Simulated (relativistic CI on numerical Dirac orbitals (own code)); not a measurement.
# Au VI (Au⁵⁺): levels and lines

What are the lowest levels and the strongest lines of Au⁵⁺? One CI run answers it; runs with one setting changed show what the result hangs on.

Method: Dirac-Coulomb-Breit CI, KLI orbitals optimised for each configuration, model QED (radiative potential, 1s self-energy scaled to tabulated hydrogen-like ionisation energies), valence Slater integrals scaled by 0.85, P86 correlation energy added to each configuration. Code: relativistic CI on numerical Dirac orbitals (own code) version 4.

## (1) Starting point

* ion: Au⁵⁺ (Au VI)
* nuclear charge: 79
* electrons: 74
* isotope: A = 197
* first configuration typed: [Xe] 4f14 5d6

Outer shells as boxes (Hund's rule):

first configuration typed
```
[Xe] core
4f [↑↓][↑↓][↑↓][↑↓][↑↓][↑↓][↑↓]
5d [↑↓][↑ ][↑ ][↑ ][↑ ]
```

## (2) The main run

Input settings:

```ini
atom Au  Z=79  charge=5  electrons=74
nucleus A=197  rms_radius_fm=5.4371
hamiltonian dirac-coulomb  breit=on  qed=on  c_scale=1
orbitals kli  potential=per-configuration
slater_scale 0.85
correlation p86
mixing on
configurations
  [Xe] 4f14 5d6
  [Xe] 4f14 5d5 6s
  [Xe] 4f14 5d5 5f
  [Xe] 4f14 5d5 6p
  [Xe] 4f14 5d5 5g
  [Kr] 4d10 4f14 5s2 5p5 5d7
  [Xe] 4f14 5d5 6d
  [Xe] 4f14 5d5 7s
  [Xe] 4f14 5d4 6s 6p
  [Xe] 4f14 5d5 7p
  [Xe] 4f14 5d5 7d
  [Kr] 4d10 4f14 5s 5p6 5d7
  [Xe] 4f14 5d4 6s2
  [Xe] 4f14 5d3 5f 6s2
  [Xe] 4f14 5d3 6s2 6p
  [Xe] 4f14 5d3 5g 6s2
  [Xe] 4f14 5d3 6s2 6d
end
```

The run is started by

```bash
python run_levels.py task.json out
```

task.json lists these runs, among others, and the program works through them in turn.

From the run's result record (rounded, not every field):

```text
{
  "status": "converged",
  "levels [i, E_cm, J2, conf, term, w_term, jj, w_jj, g, tau_s, A_per_gI_MHz, B_per_Q_MHz]": [
    [0, 0, 8, "5s2 5p6 5d6", "5D", 0.7508, "5d5/2^2", 0.6413, 1.426, "-", 919.8, 2157],
    [1, 6503.5221, 4, "5s2 5p6 5d6", "5D", 0.4959, "5d5/2^2", 0.6772, 1.428, 2891, 876.8, -562.2],
    [2, 9094.4159, 6, "5s2 5p6 5d6", "5D", 0.8871, "5d3/2^3 5d5/2^3", 0.7849, 1.461, 0.04358, 562.1, 328.1],
    [3, 12281.155, 0, "5s2 5p6 5d6", "5D", 0.6808, "5d3/2^2 5d5/2^4", 0.3709, "-", "-", "-", "-"],
    [4, 12556.282, 2, "5s2 5p6 5d6", "5D", 0.7719, "5d3/2^3 5d5/2^3", 0.7893, 1.455, 0.07778, 724, -659],
    [5, 17907.149, 8, "5s2 5p6 5d6", "3H", 0.253, "5d3/2^3 5d5/2^3", 0.629, 1.073, 0.01773, 1232, 1438],
    [6, 23291.368, 10, "5s2 5p6 5d6", "3G", 0.5147, "5d3/2^3 5d5/2^3", 0.9817, 1.119, 0.1171, 1388, 857],
    [7, 23659.822, 12, "5s2 5p6 5d6", "3H", 0.8101, "5d3/2^3 5d5/2^3", 0.945, 1.135, "-", 1524, -1723],
    [8, 25604.647, 4, "5s2 5p6 5d6", "5D", 0.4567, "5d3/2^2 5d5/2^4", 0.6044, 1.319, 0.00763, 535, -965.7],
    [9, 27461.68, 6, "5s2 5p6 5d6", "3F", 0.4619, "5d3/2^3 5d5/2^3", 0.8249, 1.005, 0.01643, 1740, 897],
    [10, 28333.566, 4, "5s2 5p6 5d6", "3F", 0.6217, "5d3/2^3 5d5/2^3", 0.7321, 0.922, 0.01516, 1873, -556.8],
    [11, 33799.47, 0, "5s2 5p6 5d6", "1S", 0.5855, "5d3/2^2 5d5/2^4", 0.5504, "-", 0.005508, "-", "-"],
    [12, 34098.399, 8, "5s2 5p6 5d6", "3H", 0.5403, "5d3/2^2 5d5/2^4", 0.7936, 0.9938, 0.01014, 1541, -193.3],
    [13, 35451.286, 2, "5s2 5p6 5d6", "3D", 0.6979, "5d3/2^3 5d5/2^3", 0.687, 0.7935, 0.01368, 1636, 755.5],
    [14, 36658.319, 8, "5s2 5p6 5d6", "3G", 0.5336, "5d3/2^3 5d5/2^3", 0.4663, 1.092, 0.01919, 1737, -151.4],
    [15, 36686.58, 4, "5s2 5p6 5d6", "3D", 0.6222, "5d3/2^3 5d5/2^3", 0.4982, 1.177, 0.02556, 1294, 1760],
    [16, 38009.215, 10, "5s2 5p6 5d6", "3H", 0.5161, "5d3/2^2 5d5/2^4", 0.9816, 1.114, 0.01847, 1560, -1244],
    [17, 39329.568, 6, "5s2 5p6 5d6", "3D", 0.6828, "5d3/2^2 5d5/2^4", 0.5023, 1.279, 0.008802, 1037, -1254],
    [18, 41327.432, 6, "5s2 5p6 5d6", "3G", 0.5088, "5d3/2^2 5d5/2^4", 0.8751, 0.9204, 0.01525, 2004, 73.69],
    [19, 42156.151, 0, "5s2 5p6 5d6", "3P", 0.9641, "5d5/2^2", 0.4091, "-", 0.02512, "-", "-"],
    [20, 42854.046, 12, "5s2 5p6 5d6", "1I", 0.8101, "5d3/2^2 5d5/2^4", 0.9447, 1.031, 0.02014, 1719, -2092],
    [21, 45062.463, 6, "5s2 5p6 5d6", "1F", 0.5744, "5d3/2^3 5d5/2^3", 0.8537, 1.015, 0.02081, 1703, -2092],
    [22, 46573.085, 2, "5s2 5p6 5d6", "3P", 0.7209, "5d3/2^2 5d5/2^4", 0.5148, 1.282, 0.006235, 812.4, 137.5],
    [23, 49885.229, 8, "5s2 5p6 5d6", "1G", 0.6406, "5d3/2^2 5d5/2^4", 0.5174, 1.035, 0.01036, 1799, 516.7],
    [24, 50741.578, 4, "5s2 5p6 5d6", "1D", 0.538, "5d3/2^2 5d5/2^4", 0.6327, 1.05, 0.008076, 1616, -1033],
    [25, 55184.074, 2, "5s2 5p6 5d6", "3P", 0.8834, "5d3/2^3 5d5/2^3", 0.491, 1.47, 0.003137, 234.8, -498.3],
    [26, 60309.809, 8, "5s2 5p6 5d6", "3F", 0.7687, "5d3/2^2 5d5/2^4", 0.5762, 1.195, 0.004901, 1374, -2661],
    [27, 60453.508, 4, "5s2 5p6 5d6", "3F", 0.8788, "5d3/2^2 5d5/2^4", 0.8318, 0.7318, 0.005659, 2443, -996.7],
    [28, 68781.449, 0, "5s2 5p6 5d6", "3P", 0.5746, "5d5/2^6", 0.8098, "-", 0.002359, "-", "-"],
    [29, 69340.482, 4, "5s2 5p6 5d6", "3P", 0.7018, "5d3/2 5d5/2^5", 0.6955, 1.366, 0.004178, 1019, -2238],
    [30, 69659.733, 8, "5s2 5p6 5d6", "1G", 0.7807, "5d3/2^2 5d5/2^4", 0.5216, 1.033, 0.004273, 1613, -1381],
    [31, 69819.039, 6, "5s2 5p6 5d6", "3F", 0.5559, "5d3/2 5d5/2^5", 0.8097, 1.068, 0.004512, 1654, -2476],
    [32, 82986.013, 4, "5s2 5p6 5d6", "1D", 0.9391, "5d3/2^2 5d5/2^4", 0.8148, 1.003, 0.004702, 1804, 2564],
    [33, 106196.27, 0, "5s2 5p6 5d6", "1S", 0.9238, "5d3/2^2 5d5/2^4", 0.7705, "-", 0.001658, "-", "-"],
    [34, 106266.42, 6, "5s2 5p6 5d5 6s", "7S", 0.8248, "5d3/2^3 5d5/2^2 6s", 0.4206, 1.935, 0.002719, 1.195e+04, 98.02],
    [35, 126357.68, 4, "5s2 5p6 5d5 6s", "5S", 0.4116, "5d5/2 6s", 0.622, 1.547, 7.416e-05, -8835, 780.8],
    [36, 130241.49, 6, "5s2 5p6 5d5 6s", "5G", 0.1928, "5d5/2 6s", 0.6142, 1.312, 0.0001769, 1.016e+04, 2269],
    [37, 132855.53, 4, "5s2 5p6 5d5 6s", "5G", 0.476, "5d3/2^3 5d5/2^2 6s", 0.7226, 0.8897, 0.0001165, -1.014e+04, 656.6],
    [38, 136537.86, 8, "5s2 5p6 5d5 6s", "5G", 0.5964, "5d3/2^3 5d5/2^2 6s", 0.8197, 1.234, 0.0002074, 6837, 2225],
    [39, 137793.09, 12, "5s2 5p6 5d5 6s", "5G", 0.7874, "5d3/2^3 5d5/2^2 6s", 0.6877, 1.292, 0.0001816, 7258, -195.9],
    [40, 138237.51, 4, "5s2 5p6 5d5 6s", "5D", 0.3984, "5d3/2^3 5d5/2^2 6s", 0.7168, 1.524, 0.0001342, 1.07e+04, 1123],
    [41, 138622.96, 10, "5s2 5p6 5d5 6s", "5G", 0.7909, "5d3/2^3 5d5/2^2 6s", 0.5955, 1.251, 0.0002111, 5626, 1402],
    [42, 138685.29, 6, "5s2 5p6 5d5 6s", "5G", 0.5753, "5d3/2^3 5d5/2^2 6s", 0.4937, 1.161, 0.000199, 3713, 581.6],
    [43, 139415.28, 2, "5s2 5p6 5d5 6s", "5P", 0.449, "5d3/2^3 5d5/2^2 6s", 0.7313, 1.862, 0.000192, 9193, -90.6],
    [44, 145058.5, 8, "5s2 5p6 5d5 6s", "5D", 0.5588, "5d3/2^2 5d5/2^3 6s", 0.6424, 1.351, 0.0001549, 5922, 447.2],
    "... 155 more rows left out ..."
  ],
  "lines, the strongest and those to the lowest levels [upper, lower, type, S_au, A_per_s, branching]": [
    [2, 0, "M1", 7.769, 22.52, 0.9813],
    [4, 1, "M1", 6.448, 12.86, 0.9999],
    [5, 0, "M1", 3.207, 55.18, 0.9783],
    [6, 0, "M1", 0.2166, 6.711, 0.7861],
    [8, 1, "M1", 0.3327, 12.51, 0.09545],
    [8, 2, "M1", 3.753, 91.13, 0.6954],
    [9, 0, "M1", 0.364, 29.05, 0.4772],
    [9, 1, "M1", 0.162, 5.746, 0.09439],
    [9, 2, "M1", 0.6963, 16.63, 0.2731],
    [10, 1, "M1", 0.4379, 24.57, 0.3726],
    [10, 2, "M1", 1.061, 40.78, 0.6183],
    [12, 0, "M1", 0.1513, 17.98, 0.1824],
    [14, 0, "M1", 0.09807, 14.48, 0.2778],
    [14, 2, "M1", 0.05999, 3.765, 0.07224],
    [15, 1, "M1", 0.1671, 24.79, 0.6336],
    [17, 0, "M1", 0.11, 25.78, 0.2269],
    [17, 2, "M1", 0.3819, 40.67, 0.358],
    [18, 0, "M1", 0.02089, 5.681, 0.08665],
    [18, 2, "M1", 0.06409, 8.271, 0.1262],
    [109, 34, "E1", 12.03, 3.675e+09, 0.9566],
    [124, 0, "E1", 2.259, 7.483e+09, 0.6745],
    [125, 0, "E1", 1.405, 3.628e+09, 0.5486],
    [126, 0, "E1", 2.431, 5.161e+09, 0.7051],
    [129, 0, "E1", 1.467, 5.276e+09, 0.4911],
    [131, 1, "E1", 1.311, 6.173e+09, 0.6876],
    [137, 1, "E1", 1.473, 5.232e+09, 0.5709],
    [143, 0, "E1", 1.674, 5.237e+09, 0.5128],
    [151, 6, "E1", 1.946, 3.234e+09, 0.4784],
    [152, 2, "E1", 1.532, 4.464e+09, 0.5388],
    [155, 39, "E1", 20.82, 3.6e+09, 0.8916],
    [164, 5, "E1", 1.926, 6.949e+09, 0.4922],
    [168, 7, "E1", 3.703, 6.738e+09, 0.6646],
    [174, 5, "E1", 1.161, 3.405e+09, 0.4334],
    [177, 7, "E1", 2.587, 5.837e+09, 0.4775],
    [184, 6, "E1", 1.2, 2.792e+09, 0.3025],
    [188, 6, "E1", 1.846, 5.317e+09, 0.3966]
  ],
  "n_levels_all": 3410,
  "total_energy [Ha]": -18998.366175,
  "configurations [conf, odd, states, E_av_cm, breit_Ha, qed_Ha, corr_Ha]": [
    ["5s2 5p6 5d6", 0, 210, 39648.9, 21.65, 14.83, -5.257],
    ["5s2 5p6 5d5 6s", 0, 504, 167581, 21.65, 14.83, -5.237],
    ["5s2 5p6 5d5 5f", 1, 3528, 394857, 21.65, 14.83, -5.229],
    ["5s2 5p6 5d5 6p", 1, 1512, 266827, 21.65, 14.83, -5.229],
    ["5s2 5p6 5d5 5g", 0, 4536, 511948, 21.65, 14.83, -5.203],
    ["5s2 5p5 5d7", 1, 720, 550678, 21.65, 14.83, -5.252],
    ["5s2 5p6 5d5 6d", 0, 2520, 386472, 21.65, 14.83, -5.224],
    ["5s2 5p6 5d5 7s", 0, 504, 404015, 21.65, 14.83, -5.224],
    ["5s2 5p6 5d4 6s 6p", 1, 2520, 405744, 21.66, 14.83, -5.217],
    ["5s2 5p6 5d5 7p", 1, 1512, 443352, 21.65, 14.83, -5.221],
    ["5s2 5p6 5d5 7d", 0, 2520, 496490, 21.65, 14.83, -5.217],
    ["5s 5p6 5d7", 0, 240, 974598, 21.65, 14.82, -5.252],
    ["5s2 5p6 5d4 6s2", 0, 210, 313276, 21.66, 14.84, -5.222],
    ["5s2 5p6 5d3 5f 6s2", 1, 1680, 705070, 21.65, 14.84, -5.206],
    "... 3 more rows left out ..."
  ],
  "radial 5s2 5p6 5d6 [Ha, bohr]": {"<r^-3>(5d)": 18.811, "<r^1>(5d)": 1.3402, "<r^2>(5d)": 2.046, "<r^4>(5d)": 6.5332, "F2(5d,5d)": 0.35744, "F4(5d,5d)": 0.24031, "zeta(5d)": 0.028241},
  "radial 5s2 5p6 5d5 6s [Ha, bohr]": {"<r^-3>(5d)": 19.439, "<r^1>(5d)": 1.3261, "<r^2>(5d)": 2.0038, "<r^4>(5d)": 6.2749, "F2(5d,5d)": 0.36121, "F4(5d,5d)": 0.24306, "zeta(5d)": 0.029516, "<r^1>(6s)": 2.0496, "<r^2>(6s)": 4.6692, "<r^4>(6s)": 30.442, "G2(5d,6s)": 0.11236},
  "ionisation_energy [eV]": 76.4819
}
```

Run time: 2.8 s. Hardware: 1 thread of Arm Neoverse V2, shared host.

The lowest levels, by name:

```csv
level,energy (cm⁻¹),LS purity (%),jj purity (%),radiative lifetime (s)
5d6 5D4,0.0,75,64,-
5d6 5D2 + 3P,6503.5,50,68,2.9e+03
5d6 5D3,9094.4,89,78,0.044
5d6 5D0,12281.2,68,37,-
5d6 5D1,12556.3,77,79,0.078
5d6 [5d3/2^3 5d5/2^3] J=4,17907.1,25,63,0.018
5d6 [5d3/2^3 5d5/2^3] J=5,23291,51,98,0.12
5d6 3H6,23660,81,94,-
5d6 5D2 + 3P (ii),25605,46,60,0.0076
5d6 [5d3/2^3 5d5/2^3] J=3 (ii),27462,46,82,0.016
5d6 3F2,28334,62,73,0.015
5d6 1S0,33799,59,55,0.0055
5d6 [5d3/2^2 5d5/2^4] J=4,34098,54,79,0.01
5d6 3D1,35451,70,69,0.014
```

Where the configurations lie:

```csv
configuration,levels among the lowest 60,parity,lowest (cm⁻¹),highest (cm⁻¹)
5d6,34,even,0.0,106196
5d5 6s,26,even,106266,158637
```

Strongest E1 lines among the lowest 200 of 3410 levels, by gA:

```csv
upper,lower,wavelength (nm),A (1/s)
5d5 6p 3H°6 (iii),5d6 3H6,44.08,6.74e+09
5d5 6p [5d3/2^3 5d5/2^2 6p3/2] J=5° (iii),5d6 3H6,43.38,5.84e+09
5d5 6p [5d3/2^3 5d5/2^2 6p1/2] J=5° (ii),5d6 5D4,44.27,5.16e+09
5d5 6p 5H°7,5d5 6s 5G6,92.10,3.6e+09
5d5 6p 5P°3 + 7P°,5d6 5D4,44.38,7.48e+09
5d5 6p [5d3/2^3 5d5/2^2 6p3/2] J=3° (v),5d6 [5d3/2^3 5d5/2^3] J=4,43.13,6.95e+09
5d5 6p [5d3/2^3 5d5/2^2 6p3/2] J=4° (vi),5d6 [5d3/2^3 5d5/2^3] J=5,42.76,5.32e+09
5d5 6p 5D°4 + 3F°,5d6 5D4,41.59,5.24e+09
5d5 6p [5d3/2^2 5d5/2^3 6p1/2] J=6° (ii),5d6 [5d3/2^3 5d5/2^3] J=5,45.43,3.23e+09
5d5 6p 5F°4 + 3F° (iv),5d6 5D3,42.59,4.46e+09
```

## (3) Slater integrals scaled by 0.75

Settings: those of step 2 with these lines changed.

```diff
@@ -4,3 +4,3 @@
 orbitals kli  potential=per-configuration
-slater_scale 0.85
+slater_scale 0.75
 correlation p86
```

Main fields:

```text
{
  "status": "converged",
  "levels [i, E_cm, J2, conf, term, w_term, w_jj]": [
    [0, 0, 8, "5s2 5p6 5d6", "5D", 0.7048, 0.6929],
    [1, 5845.3157, 4, "5s2 5p6 5d6", "5D", 0.4319, 0.733],
    [2, 9467.1278, 6, "5s2 5p6 5d6", "5D", 0.8682, 0.8089],
    [3, 11888.998, 0, "5s2 5p6 5d6", "5D", 0.6201, 0.4192],
    [4, 12651.4, 2, "5s2 5p6 5d6", "5D", 0.7433, 0.8158],
    [5, 16475.282, 8, "5s2 5p6 5d6", "3H", 0.2504, 0.6794],
    [6, 21657.706, 10, "5s2 5p6 5d6", "3G", 0.5281, 0.9852],
    [7, 22015.152, 12, "5s2 5p6 5d6", "3H", 0.7929, 0.9545],
    [8, 24595.809, 4, "5s2 5p6 5d6", "5D", 0.4228, 0.4613],
    [9, 25652.698, 6, "5s2 5p6 5d6", "3F", 0.4302, 0.8475],
    [10, 26727.521, 4, "5s2 5p6 5d6", "3F", 0.4731, 0.5883],
    [11, 32062.068, 0, "5s2 5p6 5d6", "1S", 0.5709, 0.6272],
    "... 188 more rows left out ..."
  ],
  "n_levels_all": 3410,
  "total_energy [Ha]": -18998.35463,
  "configurations [conf, odd, states, E_av_cm, breit_Ha, qed_Ha, corr_Ha]": [
    ["5s2 5p6 5d6", 0, 210, 37115.1, 21.65, 14.83, -5.257],
    ["5s2 5p6 5d5 6s", 0, 504, 165047, 21.65, 14.83, -5.237],
    ["5s2 5p6 5d5 5f", 1, 3528, 392324, 21.65, 14.83, -5.229],
    ["5s2 5p6 5d5 6p", 1, 1512, 264293, 21.65, 14.83, -5.229],
    ["5s2 5p6 5d5 5g", 0, 4536, 509414, 21.65, 14.83, -5.203],
    ["5s2 5p5 5d7", 1, 720, 548145, 21.65, 14.83, -5.252],
    ["5s2 5p6 5d5 6d", 0, 2520, 383939, 21.65, 14.83, -5.224],
    ["5s2 5p6 5d5 7s", 0, 504, 401482, 21.65, 14.83, -5.224],
    ["5s2 5p6 5d4 6s 6p", 1, 2520, 403210, 21.66, 14.83, -5.217],
    ["5s2 5p6 5d5 7p", 1, 1512, 440818, 21.65, 14.83, -5.221],
    ["5s2 5p6 5d5 7d", 0, 2520, 493956, 21.65, 14.83, -5.217],
    ["5s 5p6 5d7", 0, 240, 972065, 21.65, 14.82, -5.252],
    ["5s2 5p6 5d4 6s2", 0, 210, 310743, 21.66, 14.84, -5.222],
    ["5s2 5p6 5d3 5f 6s2", 1, 1680, 702537, 21.65, 14.84, -5.206],
    "... 3 more rows left out ..."
  ],
  "ionisation_energy [eV]": 76.7132
}
```

It took 2.7 s on 1 thread of Arm Neoverse V2, shared host.

Shifts of the excitation energies against the main run, counted from its lowest level (cm⁻¹):

```csv
level,main run,shift
5d6 5D2 + 3P,6503.5,-658.2
5d6 5D3,9094.4,+372.7
5d6 5D0,12281.2,-392.2
5d6 5D1,12556.3,+95.1
5d6 [5d3/2^3 5d5/2^3] J=4,17907.1,-1431.9
5d6 [5d3/2^3 5d5/2^3] J=5,23291,-1633.7
5d6 3H6,23660,-1644.7
5d6 5D2 + 3P (ii),25605,-1008.8
5d6 [5d3/2^3 5d5/2^3] J=3 (ii),27462,-1809.0
5d6 3F2,28334,-1606.0
5d6 1S0,33799,-1737.4
5d6 [5d3/2^2 5d5/2^4] J=4,34098,-1587.4
```

## (4) Slater integrals scaled by 1

Settings: those of step 3 with these lines changed.

```diff
@@ -4,3 +4,3 @@
 orbitals kli  potential=per-configuration
-slater_scale 0.75
+slater_scale 1
 correlation p86
```

Main fields:

```text
{
  "status": "converged",
  "levels [i, E_cm, J2, conf, term, w_term, w_jj]": [
    [0, 0, 8, "5s2 5p6 5d6", "5D", 0.8036, 0.5759],
    [1, 7347.3597, 4, "5s2 5p6 5d6", "5D", 0.5866, 0.5956],
    [2, 8652.2819, 6, "5s2 5p6 5d6", "5D", 0.9085, 0.7536],
    [3, 12474.239, 2, "5s2 5p6 5d6", "5D", 0.807, 0.7534],
    [4, 12683.436, 0, "5s2 5p6 5d6", "5D", 0.7495, 0.4456],
    [5, 20359.444, 8, "5s2 5p6 5d6", "3H", 0.2559, 0.5652],
    [6, 25924.696, 10, "5s2 5p6 5d6", "3H", 0.5011, 0.9759],
    [7, 26301.846, 12, "5s2 5p6 5d6", "3H", 0.8329, 0.9304],
    [8, 27116.293, 4, "5s2 5p6 5d6", "5D", 0.3942, 0.6385],
    [9, 30279.436, 6, "5s2 5p6 5d6", "3F", 0.5033, 0.7959],
    [10, 31204.234, 4, "5s2 5p6 5d6", "3F", 0.712, 0.7584],
    [11, 36491.281, 8, "5s2 5p6 5d6", "3H", 0.5551, 0.8439],
    [12, 36704.54, 0, "5s2 5p6 5d6", "1S", 0.5851, 0.456],
    [13, 38846.984, 2, "5s2 5p6 5d6", "3D", 0.6914, 0.6587],
    [14, 40020.532, 8, "5s2 5p6 5d6", "3G", 0.6116, 0.4752],
    [15, 40398.511, 4, "5s2 5p6 5d6", "3D", 0.6579, 0.4698],
    "... 184 more rows left out ..."
  ],
  "n_levels_all": 3410,
  "total_energy [Ha]": -18998.384477,
  "configurations [conf, odd, states, E_av_cm, breit_Ha, qed_Ha, corr_Ha]": [
    ["5s2 5p6 5d6", 0, 210, 43665.9, 21.65, 14.83, -5.257],
    ["5s2 5p6 5d5 6s", 0, 504, 171598, 21.65, 14.83, -5.237],
    ["5s2 5p6 5d5 5f", 1, 3528, 398874, 21.65, 14.83, -5.229],
    ["5s2 5p6 5d5 6p", 1, 1512, 270844, 21.65, 14.83, -5.229],
    ["5s2 5p6 5d5 5g", 0, 4536, 515965, 21.65, 14.83, -5.203],
    ["5s2 5p5 5d7", 1, 720, 554695, 21.65, 14.83, -5.252],
    ["5s2 5p6 5d5 6d", 0, 2520, 390489, 21.65, 14.83, -5.224],
    ["5s2 5p6 5d5 7s", 0, 504, 408032, 21.65, 14.83, -5.224],
    ["5s2 5p6 5d4 6s 6p", 1, 2520, 409761, 21.66, 14.83, -5.217],
    ["5s2 5p6 5d5 7p", 1, 1512, 447369, 21.65, 14.83, -5.221],
    ["5s2 5p6 5d5 7d", 0, 2520, 500507, 21.65, 14.83, -5.217],
    ["5s 5p6 5d7", 0, 240, 978615, 21.65, 14.82, -5.252],
    ["5s2 5p6 5d4 6s2", 0, 210, 317293, 21.66, 14.84, -5.222],
    ["5s2 5p6 5d3 5f 6s2", 1, 1680, 709087, 21.65, 14.84, -5.206],
    "... 3 more rows left out ..."
  ],
  "ionisation_energy [eV]": 76.106
}
```

Wall time 2.8 s (1 thread of Arm Neoverse V2, shared host).

How the levels moved (cm⁻¹, from the main run's lowest level): (levels that can't be paired are left out)

```csv
level,main run,shift
5d6 5D2 + 3P,6503.5,+843.8
5d6 5D3,9094.4,-442.1
5d6 5D0,12281.2,+402.3
5d6 5D1,12556.3,-82.0
5d6 [5d3/2^3 5d5/2^3] J=4,17907.1,+2452.3
5d6 3H6,23660,+2642.0
5d6 5D2 + 3P (ii),25605,+1511.6
5d6 [5d3/2^3 5d5/2^3] J=3 (ii),27462,+2817.8
5d6 3F2,28334,+2870.7
5d6 1S0,33799,+2905.1
5d6 [5d3/2^2 5d5/2^4] J=4,34098,+2392.9
```

[end of part 1 of 2]
